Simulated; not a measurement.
# Cu2Ge3Mo: what a guessed cell relaxes into, part 3 of 4

Where does this trial cell of Cu2Ge3Mo go when cell and atoms are let free?

DFT PBE, scalar-relativistic, plane waves, PAW. Earlier steps stand in the parts before.

### 4 Spin check on a coarse mesh

input.yaml

```yaml
crystal:
  lattice:
    - [5.3729515829, 0.0, 0.0]
    - [-2.6864757914, 4.6531125641, 0.0]
    - [0.0, 0.0, 3.8860972291]
  atoms:
    - { symbol: Cu, position: [0.3333333333, 0.6666666667, 0.0] }
    - { symbol: Cu, position: [0.6666666667, 0.3333333333, 0.0] }
    - { symbol: Ge, position: [0.5, 0.0, 0.5] }
    - { symbol: Ge, position: [0.0, 0.5, 0.5] }
    - { symbol: Ge, position: [0.5, 0.5, 0.5] }
    - { symbol: Mo, position: [0.0, 0.0, 0.0], spin: 1.0 }
basis:
  ecutwfc: 420
kpoints:
  mp_grid: { grid: [6, 6, 4] }
hamiltonian:
  xc: pbe
scf:
  occupations: { method: gaussian, width: 0.1 }
  lower_state_search: "off"
output:
  forces: true
  stress: true
  eigenvalues: true
  populations: true
magnetization:
  spin_polarized: true
```

On the command line:

```bash
$ dft run input.yaml --threads 1 --pin off --max-ram 2560MiB --backend cpu --events-out ev --progress --plain --runs-dir out
```

The program printed, cut to the lines that bear on the results:

```text
[...]
SCF converged after 17 iterations
Magnetization: 2.4746 μB (48.2373 up, 45.7627 down)
Absolute magnetization: 2.8029 μB (∫|ρ↑−ρ↓|, with the PAW one-centre terms)
Spin contamination: 0.1572 ħ² per cell (⟨S²⟩ above its minimum at these occupations)
[...]
       -0.000000       0.000000       4.111659
  P = ⅓ Tr σ = 3.3777 GPa (33.777 kbar)
--- Band table (eV; the first three rows and the last of 42) ---
[...]
--- Löwdin populations: 6 sites ---
  site symbol       q [e]    m [muB]
     0     Cu     18.2941     0.0053
     1     Cu     18.2941     0.0053
     2     Ge     14.4145    -0.0477
     3     Ge     14.4145    -0.0477
     4     Ge     14.4145    -0.0477
     5     Mo     13.7658     2.5789
  spilling = 0.004282 (of n_electrons = 94.000000)
```

Run time: 23 s. Hardware: 1 thread of Arm Neoverse V2, shared host; peak memory 0.49 GiB.

Per atom:

| atom | moment in the atom's sphere (μB) | Löwdin electrons |
| --- | --- | --- |
| Cu1 | 0.02 | 18.29 |
| Cu2 | 0.02 | 18.29 |
| Ge3 | -0.01 | 14.41 |
| Ge4 | -0.01 | 14.41 |
| Ge5 | -0.01 | 14.41 |
| Mo6 | 2.18 | 13.77 |

The Löwdin counts miss 0.40 of the 94 electrons, which the atomic orbitals do not span, so they are no charges.

The same cell is solved with trial moments on Mo. The largest site moment that stays is 2.18 μB and the cell's total 2.47 μB. The workflow keeps spin only above 0.25 μB on a site, so spin is kept from here on.

### 5 Relaxation on the finer mesh

The end of the coarse run is made exact in the group found at a tolerance of 0.06 Å and reduced to its primitive cell.

Edit input.yaml of step 4 so:

```diff
@@ -11,3 +11,3 @@
     - { symbol: Ge, position: [0.5, 0.5, 0.5] }
-    - { symbol: Mo, position: [0.0, 0.0, 0.0], spin: 1.0 }
+    - { symbol: Mo, position: [0.0, 0.0, 0.0], spin: 2.4 }
 basis:
@@ -15,3 +15,3 @@
 kpoints:
-  mp_grid: { grid: [6, 6, 4] }
+  mp_grid: { grid: [12, 12, 10] }
 hamiltonian:
@@ -20,3 +20,2 @@
   occupations: { method: gaussian, width: 0.1 }
-  lower_state_search: "off"
 output:
@@ -26,3 +25,12 @@
   populations: true
+  write_density: true
+  write_potential: true
+  elf: true
+  volumetric_format: npy
 magnetization:
   spin_polarized: true
+relax:
+  adjacent_minimum: "off"
+  f_tol: 0.01
+  max_steps: 80
+  cell: { stress_tol: 0.05 }
```

On the command line:

```bash
$ dft run input.yaml --threads 1 --pin off --max-ram 2560MiB --backend cpu --events-out ev --progress --plain --runs-dir out
```

The program printed:

```text
Warning: RAYON_NUM_THREADS=1 ignored (pool sized by the plan → 1); use --threads N
[... 10 set-up lines as earlier in the session ...]
Crystal: 6 atoms, lattice volume = 97.156 Å³
Basis set: ecut = 420 eV, 1867 PW (Γ), exchange–correlation on 72×72×54 points (8 copies of the dense FFT grid, shifted against one another)
Bands: 58, of which v1, the nominal top of the filled ones, is band 47 counted from 1 (46 counted from 0)
[... 1 set-up line as earlier in the session ...]
Space group: P6/mmm (ITA 191), of the structure as read, at distance tolerance 4.6e-5 Å
Magnetic group: BNS 191.233 (UNI 1463), of the structure as read, at distance tolerance 4.6e-5 Å
k-points: 114 of 1440
[... 7 set-up lines as earlier in the session ...]
Initial density: superposition of atomic densities (chi_scale 0.1, normalization cell)
Starting moments: Σ|m| = 2.4 μB on 1 of 6 sites
[... 2 set-up lines as earlier in the session ...]
SCF iter   1: F=—  HF=-31090.842729 eV  |F-HF|=—  |Δ(HF+E_count)|=         —  Δρ=1.06e-1 (↑9.53e-2 ↓1.06e-1)  dr2=2.99e1  dr2_m=4.85e-2  M=2.363 μB ∫|m|=2.495 μB  β_m=0.30  ethr=3.10e-3  ⟨swp⟩=6.1  Hψ=42035  notcnv=0  defer=4
Mixer restart at iter 1: flushing history
preconditioner: auto → Kerker (q_TF=auto, 2.713 Å⁻¹)  [metal: Δε(μ)=0.005 eV  Ē_g=16.231 eV  σ=0.100 eV  W_gap=0.03  n_scr=32 (ndim 8)  ℏωp=31.5 eV  f_vac=0.000  D(μ)=4.70/eV (n_scr^D=44)]
spin=Collinear: Kerker preconditioning applied to the charge; magnetization (m = ρ↑ − ρ↓) channel mixes plain (no charge-response kernel on spin).
SCF iter   2: F=—  HF=-31088.375454 eV  |F-HF|=—  |Δ(HF+E_count)|=    2.47e0  Δρ=3.05e-2 (↑3.05e-2 ↓3.01e-2)  dr2=3.18e0  dr2_m=8.30e-3  M=2.435 μB ∫|m|=2.573 μB  β_m=0.27  ethr=3.10e-3  ⟨swp⟩=3.0  Hψ=29791  notcnv=0  defer=776
SCF iter   3: F=—  HF=-31087.630314 eV  |F-HF|=—  |Δ(HF+E_count)|=   7.45e-1  Δρ=1.73e-2 (↑1.44e-2 ↓1.73e-2)  dr2=1.58e0  dr2_m=9.74e-3  M=2.448 μB ∫|m|=2.595 μB  β_m=0.46  ethr=3.10e-3  ⟨swp⟩=2.0  Hψ=20451  notcnv=0  defer=800
SCF iter   4: F=—  HF=-31087.233217 eV  |F-HF|=—  |Δ(HF+E_count)|=   3.97e-1  Δρ=7.46e-3 (↑6.16e-3 ↓7.46e-3)  dr2=1.92e-1  dr2_m=5.38e-3  M=2.480 μB ∫|m|=2.679 μB  β_m=0.62  ethr=1.68e-3  ⟨swp⟩=2.1  Hψ=18594  notcnv=0  defer=825
SCF iter   5: F=—  HF=-31087.255920 eV  |F-HF|=—  |Δ(HF+E_count)|=         —  Δρ=6.45e-3 (↑6.45e-3 ↓4.57e-3)  dr2=3.03e-2  dr2_m=1.56e-2  M=2.671 μB ∫|m|=2.919 μB  β_m=0.62  ethr=2.04e-4  ⟨swp⟩=2.0  Hψ=19129  notcnv=0  defer=819
Mixer restart at iter 5: flushing history
SCF iter   6: F=—  HF=-31087.275682 eV  |F-HF|=—  |Δ(HF+E_count)|=   1.98e-2  Δρ=3.39e-3 (↑3.39e-3 ↓1.82e-3)  dr2=1.16e-2  dr2_m=4.60e-3  M=2.707 μB ∫|m|=2.969 μB  β_m=0.74  ethr=3.23e-5  ⟨swp⟩=2.0  Hψ=22196  notcnv=0  defer=825
SCF iter   7: F=—  HF=-31087.285174 eV  |F-HF|=—  |Δ(HF+E_count)|=   9.49e-3  Δρ=4.29e-3 (↑4.24e-3 ↓4.29e-3)  dr2=3.83e-2  dr2_m=1.30e-3  M=2.742 μB ∫|m|=3.011 μB  β_m=0.63  ethr=1.24e-5  ⟨swp⟩=2.0  Hψ=25529  notcnv=0  defer=822
SCF iter   8: F=—  HF=-31087.276831 eV  |F-HF|=—  |Δ(HF+E_count)|=   8.34e-3  Δρ=4.52e-4 (↑4.52e-4 ↓3.32e-4)  dr2=1.79e-4  dr2_m=5.55e-5  M=2.766 μB ∫|m|=3.045 μB  β_m=0.81  ethr=1.24e-5  ⟨swp⟩=2.0  Hψ=25489  notcnv=0  defer=819
SCF iter   9: F=—  HF=-31087.277586 eV  |F-HF|=—  |Δ(HF+E_count)|=   7.55e-4  Δρ=2.94e-4 (↑1.39e-4 ↓2.94e-4)  dr2=1.98e-4  dr2_m=1.90e-5  M=2.771 μB ∫|m|=3.052 μB  β_m=0.91  ethr=1.91e-7  ⟨swp⟩=2.0  Hψ=24155  notcnv=0  defer=809
SCF iter  10: F=—  HF=-31087.277632 eV  |F-HF|=—  |Δ(HF+E_count)|=   4.62e-5  Δρ=1.34e-4 (↑9.68e-5 ↓1.34e-4)  dr2=3.23e-5  dr2_m=7.47e-6  M=2.774 μB ∫|m|=3.056 μB  β_m=0.80  ethr=1.91e-7  ⟨swp⟩=2.0  Hψ=21563  notcnv=0  defer=808
SCF iter  11: F=—  HF=-31087.277610 eV  |F-HF|=—  |Δ(HF+E_count)|=   2.25e-5  Δρ=7.70e-5 (↑7.70e-5 ↓4.79e-5)  dr2=6.23e-6  dr2_m=2.32e-6  M=2.776 μB ∫|m|=3.059 μB  β_m=0.75  ethr=3.44e-8  ⟨swp⟩=2.0  Hψ=20310  notcnv=0  defer=808
SCF iter  12: F=—  HF=-31087.277610 eV  |F-HF|=—  |Δ(HF+E_count)|=   6.63e-7  Δρ=4.24e-5 (↑4.24e-5 ↓2.11e-5)  dr2=2.70e-6  dr2_m=3.64e-7  M=2.778 μB ∫|m|=3.061 μB  β_m=0.88  ethr=6.63e-9  ⟨swp⟩=2.0  Hψ=21800  notcnv=0  defer=808
SCF iter  13: F=—  HF=-31087.277612 eV  |F-HF|=—  |Δ(HF+E_count)|=   1.21e-6  Δρ=1.10e-5 (↑1.10e-5 ↓4.79e-6)  dr2=2.25e-7  dr2_m=2.83e-8  M=2.778 μB ∫|m|=3.062 μB  β_m=0.94  ethr=2.88e-9  ⟨swp⟩=2.0  Hψ=22160  notcnv=0  defer=808
SCF iter  14: F=—  HF=-31087.277612 eV  |F-HF|=—  |Δ(HF+E_count)|=   5.07e-8  Δρ=6.40e-6 (↑5.84e-6 ↓6.40e-6)  dr2=1.25e-7  dr2_m=1.93e-9  M=2.779 μB ∫|m|=3.062 μB  β_m=0.97  ethr=2.39e-10  ⟨swp⟩=2.0  Hψ=22087  notcnv=0  defer=808
SCF iter  15: F=-31087.277612 eV  HF=-31087.277612 eV  |F-HF|=2.91e-9  |Δ(HF+E_count)|=   1.10e-8  Δρ=1.27e-6 (↑1.07e-6 ↓1.27e-6)  dr2=5.70e-9  dr2_m=1.84e-10  M=2.779 μB ∫|m|=3.062 μB  ethr=1.06e-10  ⟨swp⟩=10.5  Hψ=80740  notcnv=0
SCF 1 converged in 15 iterations: F = -31087.277612 eV  dr2 = 5.70e-9
relax step   1: F+E_penalty+E_count = -31087.27761171 eV  Δ(F+E_penalty+E_count) = +0.000e0 eV  max|allowed force component| = 1.412e-17 eV/Å  Δτ_max = 0.0000 Å  P = +3.694 GPa  Ω = 97.156 Å³  (15 SCF iters, dr2 threshold 1.00e-7 eV, accepted)
[... 22 lines left out ...]
relax step   2: F+E_penalty+E_count = -31087.31869793 eV  Δ(F+E_penalty+E_count) = -4.109e-2 eV  max|allowed force component| = 5.782e-18 eV/Å  Δτ_max = 0.0000 Å  P = +1.238 GPa  Ω = 100.106 Å³  energy of the carried Pulay correction = -1.053e-3 eV  (12 SCF iters, dr2 threshold 6.00e-7 eV, accepted)
[... 19 lines left out ...]
relax step   3: F+E_penalty+E_count = -31087.32854014 eV  Δ(F+E_penalty+E_count) = -9.842e-3 eV  max|allowed force component| = 6.361e-18 eV/Å  Δτ_max = 0.0000 Å  P = +0.157 GPa  Ω = 101.543 Å³  energy of the carried Pulay correction = -1.582e-3 eV  (12 SCF iters, dr2 threshold 6.00e-7 eV, accepted)
[... 14 lines left out ...]
relax step   4: F+E_penalty+E_count = -31087.33105359 eV  Δ(F+E_penalty+E_count) = -2.513e-3 eV  max|allowed force component| = 2.313e-17 eV/Å  Δτ_max = 0.0000 Å  P = -0.078 GPa  Ω = 101.748 Å³  energy of the carried Pulay correction = -1.687e-3 eV  (9 SCF iters, dr2 threshold 6.00e-7 eV, accepted)
[... 15 lines left out ...]
relax step   5: F+E_penalty+E_count = -31087.33112474 eV  Δ(F+E_penalty+E_count) = -7.115e-5 eV  max|allowed force component| = 1.773e-17 eV/Å  Δτ_max = 0.0000 Å  P = +0.004 GPa  Ω = 101.634 Å³  energy of the carried Pulay correction = -1.649e-3 eV  (10 SCF iters, dr2 threshold 2.08e-8 eV, accepted)
[... 20 lines left out ...]
relax step   6: F+E_penalty+E_count = -31087.33258719 eV  Δ(F+E_penalty+E_count) = -1.462e-3 eV  max|allowed force component| = 1.773e-17 eV/Å  Δτ_max = 0.0000 Å  P = -0.005 GPa  Ω = 101.634 Å³  stress off target by 7.17e-3 GPa  SCF on the basis re-selected at this cell (its energy is not comparable with the rows above)  (14 SCF iters)
basis re-selected at this cell: Δ(F+E_penalty+E_count) = -1.462e-3 eV, ΔP = -0.010 GPa vs the last step (what re-selecting the basis moved, of the pressure what is left beyond the Pulay correction that the steps carried, after the strain that the cell walked since its last selection, with what the two solves' SCF thresholds leave and, on support functions, any second-order correction that the steps lacked; it is no measure of the basis error at this ecutwfc). The dense FFT grid was sized anew with the basis: this SCF ran on 40×40×27 points, the steps before it on 36×36×27, so part of this shift can come from that change (see relax.cell in the input reference). This SCF's stress stands 7.17e-3 GPa from its target on what of the cell is left free (relax.cell.stress_tol is 5.00e-2 GPa) and its largest allowed force component is 1.77e-17 eV/Å (relax.f_tol is 1.00e-2 eV/Å): within both
SCF converged after 14 iterations
Magnetization: 3.2523 μB (48.6262 up, 45.3738 down)
Absolute magnetization: 3.5808 μB (∫|ρ↑−ρ↓|, with the PAW one-centre terms)
Spin contamination: 0.2047 ħ² per cell (⟨S²⟩ above its minimum at these occupations)
Per-site moments (μB) at R_I (Å): [(0.03177837431471925, 1.0460281257985662), (0.031778374314719235, 1.0460281257985664), (-0.010028732050812285, 1.0460281257985662), (-0.010028732050812367, 1.0460281257985664), (-0.010028732050812506, 1.0460281257985666), (2.8042660875211407, 1.291692155186769)]
Free energy (F): -31087.332587 eV
Harris-Foulkes:  -31087.332587 eV  (|F-HF|=3.64e-12)
Internal energy: -31087.317531 eV  (E = F + TS)
E sigma→0 (E₀):  -31087.325059 eV
Entropy (-TS):   -0.015057 eV (-2.509 meV/atom)
Fermi energy:    13.468026 eV
--- Per-component energies (eV) ---
  E_band       = -1279.307795
  E_kinetic    = 1371.652182
  E_local      = -17643.752613  (includes V_loc(G=0)·N_el)
  E_nonlocal   = 2182.620058
  E_hartree    = 7723.129895
  E_xc         = -587.152520
  E_vxc        = -650.826474  (∫ρ·V_xc dr)
  E_paw        = -12586.640286  (= ΣΔE_a)
  E_vpaw       = -1985.262255  (= ΣTr[D̂ρ^β])
  E_aug_tail   = 0.001490  (compensation charges beyond the density's cutoff)
  E_ewald      = -11547.175736
  E_smearing   = -0.015057  (= −TS)
  E_closure    = -0.000000  (closes the sum)
  Σ components = -31087.332587   (vs F -31087.332587, Δ=0.00e0)
--- Forces (eV/Å), atoms counted from 1 ---
  atom   1  Cu    -0.00000000     0.00000000    -0.00000000
  atom   2  Cu     0.00000000    -0.00000000     0.00000000
  atom   3  Ge     0.00000000     0.00000000     0.00000000
  atom   4  Ge     0.00000000     0.00000000     0.00000000
  atom   5  Ge     0.00000000     0.00000000     0.00000000
  atom   6  Mo    -0.00000000     0.00000000     0.00000000
  max |Σ_I F_I| component: 4.63e-18 eV/Å
--- Stress (GPa, compression-positive) ---
       -0.007169      -0.000000       0.000000
       -0.000000      -0.007169       0.000000
        0.000000       0.000000      -0.001833
  P = ⅓ Tr σ = -0.0054 GPa (-0.054 kbar)
--- Band table (eV; the first three rows and the last of 228) ---
  k-point 0 ↑: bands = ["-99.8836", "-99.8834", "-57.3613", "-57.3608", "-57.2134", "-57.2134", "-57.2105", "-57.2105", "-48.4037", "-22.6006", "-22.6006", "-22.4984", "-11.5461", "-11.4974", "-11.4974", "-11.4447", "-11.3710", "-11.3710", "-11.3683", "-11.3400", "-11.3400", "-11.3151", "-11.3151", "-11.2992", "-11.2870", "-11.2870", "-11.2576", "0.6476", "6.1645", "6.1696", "6.1696", "9.0102", "9.0828", "9.0828", "9.2323", "9.2323", "9.8620", "9.8620", "10.1117", "10.1117", "10.4733", "10.8721", "11.0355", "11.0355", "11.1141", "12.3332", "12.3332", "12.6519", "12.6519", "13.5564", "16.2993", "17.0060", "17.0060", "17.8607", "19.5980", "19.9754", "20.0434", "20.0434"]
[... 3 lines left out ...]
--- Relaxed structure (5 steps of the walk, 5 accepted, 1 SCFs on fresh bases) ---
  F+E_penalty+E_count = -31087.33258719 eV   max|allowed force component| = 1.773e-17 eV/Å   (the final SCF, on the basis selected at the relaxed cell)
  cell:  # Å, volume = 101.6344 Å³
    - [5.423700461870613, -2.9140337940767306e-11, -1.9259355330706516e-29]
    - [-2.7118502309100703, 4.6970623825119135, 3.1042969601598507e-18]
    - [-3.2560727091244333e-34, 2.592587144403816e-18, 3.9895037574089396]
  atoms:
    - { symbol: Cu, position: [0.3333333333333333, 0.6666666666666669, 0.0] }
    - { symbol: Cu, position: [0.6666666666666667, 0.33333333333333337, -4.81482486096809e-35] }
    - { symbol: Ge, position: [0.5, 7.22017654641164e-29, 0.5000000000000001] }
    - { symbol: Ge, position: [2.761758579703291e-17, 0.5000000000000001, 0.5000000000000001] }
    - { symbol: Ge, position: [0.5, 0.5000000000000001, 0.5000000000000001] }
    - { symbol: Mo, position: [5.973194800628039e-35, 2.586883937738935e-35, 0.0] }
--- Löwdin populations: 6 sites ---
  site symbol       q [e]    m [muB]
     0     Cu     18.3201     0.0130
     1     Cu     18.3201     0.0130
     2     Ge     14.4285    -0.0469
     3     Ge     14.4285    -0.0469
     4     Ge     14.4285    -0.0469
     5     Mo     13.6827     3.3261
  spilling = 0.004167 (of n_electrons = 94.000000)
```

Run time: 10 min. Hardware: 1 thread of Arm Neoverse V2, shared host; peak memory 1.1 GiB.

Step by step:

```csv
step,E - E(step 1) (eV/cell),largest force component (eV/Å),pressure (GPa),volume (Å³)
1,0.0000,0.0000,3.69,97.16
2,-0.0411,0.0000,1.24,100.11
3,-0.0509,0.0000,0.16,101.54
4,-0.0534,0.0000,-0.08,101.75
5,-0.0535,0.0000,0.00,101.63
6,-0.0550,0.0000,-0.01,101.63
```

Step 1 is the start. Step 6 repeats the geometry before it on a plane-wave basis chosen anew for that cell, so its energy need not be comparable with the rows above.

|  | before | after | change |
| --- | --- | --- | --- |
| a (Å) | 5.373 | 5.424 | +0.9 % |
| b (Å) | 5.373 | 5.424 | +0.9 % |
| c (Å) | 3.886 | 3.990 | +2.7 % |
| volume (Å³/atom) | 16.19 | 16.94 | +4.6 % |
| shortest distance (Å) | 2.486 | 2.536 | +2.0 % |
| space group (0.01 Å) | P6/mmm | P6/mmm | same |

The run keeps the 24 symmetry operations of the start, so it could not have lowered the symmetry.

Site by site:

| atom | moment in the atom's sphere (μB) | Löwdin electrons |
| --- | --- | --- |
| Cu1 | 0.03 | 18.32 |
| Cu2 | 0.03 | 18.32 |
| Ge3 | -0.01 | 14.43 |
| Ge4 | -0.01 | 14.43 |
| Ge5 | -0.01 | 14.43 |
| Mo6 | 2.80 | 13.68 |

The Löwdin counts miss 0.39 of the 94 electrons, which the atomic orbitals do not span, so they are no charges.

Density in a lattice plane of the grid's cell (edges 5.42 and 5.42 Å, at 1.000 of the third edge), which holds Cu and Mo.

Ten even steps from ' ' (0.11 e/Å³) to '@' (56.93 e/Å³):
```
..                                            ..
                                                
                                                
                                                
                ..::..                          
              ==%%##--                          
            ::##@@++..                          
            ::==--..                            
              ..                                
                                                
                                  ..            
                              ..--==::          
                            ..++@@##::          
                            --##%%==            
                            ..::..              
                                                
                                                
                                                
....                                            
....                                          ..
```
Columns run along the first of these edges and rows up along the second, over one cell in 24 and 20 even steps from the bottom left corner. Atoms in the plane (fractional): Cu at (0.33, 0.67), Cu at (0.67, 0.33), Mo at (0.00, 0.00).

ELF in the same plane.

Values, 12 rows by 12 columns:
```
0.70 0.61 0.23 0.23 0.20 0.16 0.16 0.21 0.22 0.20 0.61 0.71
0.48 0.23 0.23 0.20 0.17 0.19 0.17 0.20 0.23 0.20 0.47 0.61
0.18 0.23 0.20 0.19 0.42 0.42 0.19 0.20 0.23 0.18 0.20 0.20
0.22 0.20 0.17 0.42 0.90 0.44 0.16 0.20 0.22 0.23 0.23 0.22
0.20 0.16 0.19 0.42 0.44 0.19 0.16 0.20 0.20 0.20 0.20 0.21
0.19 0.16 0.17 0.19 0.16 0.16 0.19 0.16 0.16 0.19 0.17 0.16
0.20 0.21 0.20 0.20 0.20 0.20 0.16 0.19 0.44 0.42 0.19 0.16
0.22 0.22 0.23 0.23 0.22 0.20 0.16 0.44 0.90 0.42 0.17 0.20
0.18 0.20 0.20 0.18 0.23 0.20 0.19 0.42 0.42 0.19 0.20 0.23
0.48 0.61 0.47 0.20 0.23 0.20 0.17 0.19 0.17 0.20 0.23 0.23
0.70 0.71 0.61 0.20 0.22 0.21 0.16 0.16 0.20 0.23 0.23 0.61
0.25 0.70 0.48 0.18 0.22 0.20 0.19 0.20 0.22 0.18 0.48 0.70
```
Columns run along the first of these edges and rows up along the second, over one cell in 12 and 12 even steps from the bottom left corner. Atoms in the plane (fractional): Cu at (0.33, 0.67), Cu at (0.67, 0.33), Mo at (0.00, 0.00).

Both are smooth fields of the valence electrons: close to the nuclei they are not physical.

Spin density (up less down) in a lattice plane of the grid's cell (edges 5.42 and 5.42 Å, at 1.000 of the third edge), which holds Cu and Mo.

Values in e/Å³, 12 rows by 12 columns:
```
 0.63  0.44  0.12  0.03  0.00  0.00  0.00  0.00  0.03  0.11  0.43  0.64
 0.31  0.12  0.04  0.01  0.00  0.01  0.00  0.01  0.04  0.11  0.30  0.43
 0.07  0.03  0.01 -0.01  0.04  0.04 -0.01  0.01  0.03  0.07  0.11  0.11
 0.02  0.00  0.00  0.04  0.17  0.04  0.00  0.00  0.01  0.03  0.04  0.03
 0.00  0.00  0.01  0.04  0.04  0.01  0.00  0.00  0.00  0.01  0.01  0.00
 0.00  0.00  0.00 -0.01  0.00  0.00  0.00  0.00  0.00 -0.01  0.00  0.00
 0.00  0.00  0.01  0.01  0.00  0.00  0.00  0.01  0.04  0.04  0.01  0.00
 0.02  0.03  0.04  0.03  0.01  0.00  0.00  0.04  0.17  0.04  0.00  0.00
 0.07  0.11  0.11  0.07  0.03  0.01 -0.01  0.04  0.04 -0.01  0.01  0.03
 0.31  0.43  0.30  0.11  0.04  0.01  0.00  0.01  0.00  0.01  0.04  0.12
 0.63  0.64  0.43  0.11  0.03  0.00  0.00  0.00  0.00  0.03  0.12  0.44
 0.72  0.63  0.31  0.07  0.02  0.00  0.00  0.00  0.02  0.07  0.31  0.63
```
Columns run along the first of these edges and rows up along the second, over one cell in 12 and 12 even steps from the bottom left corner. Atoms in the plane (fractional): Cu at (0.33, 0.67), Cu at (0.67, 0.33), Mo at (0.00, 0.00).

The highest ELF values outside the cores: 0.48 beside Ge, off the lines to its neighbours, 1.2 Å from Ge.

(Part 3 of 4 ends here.)
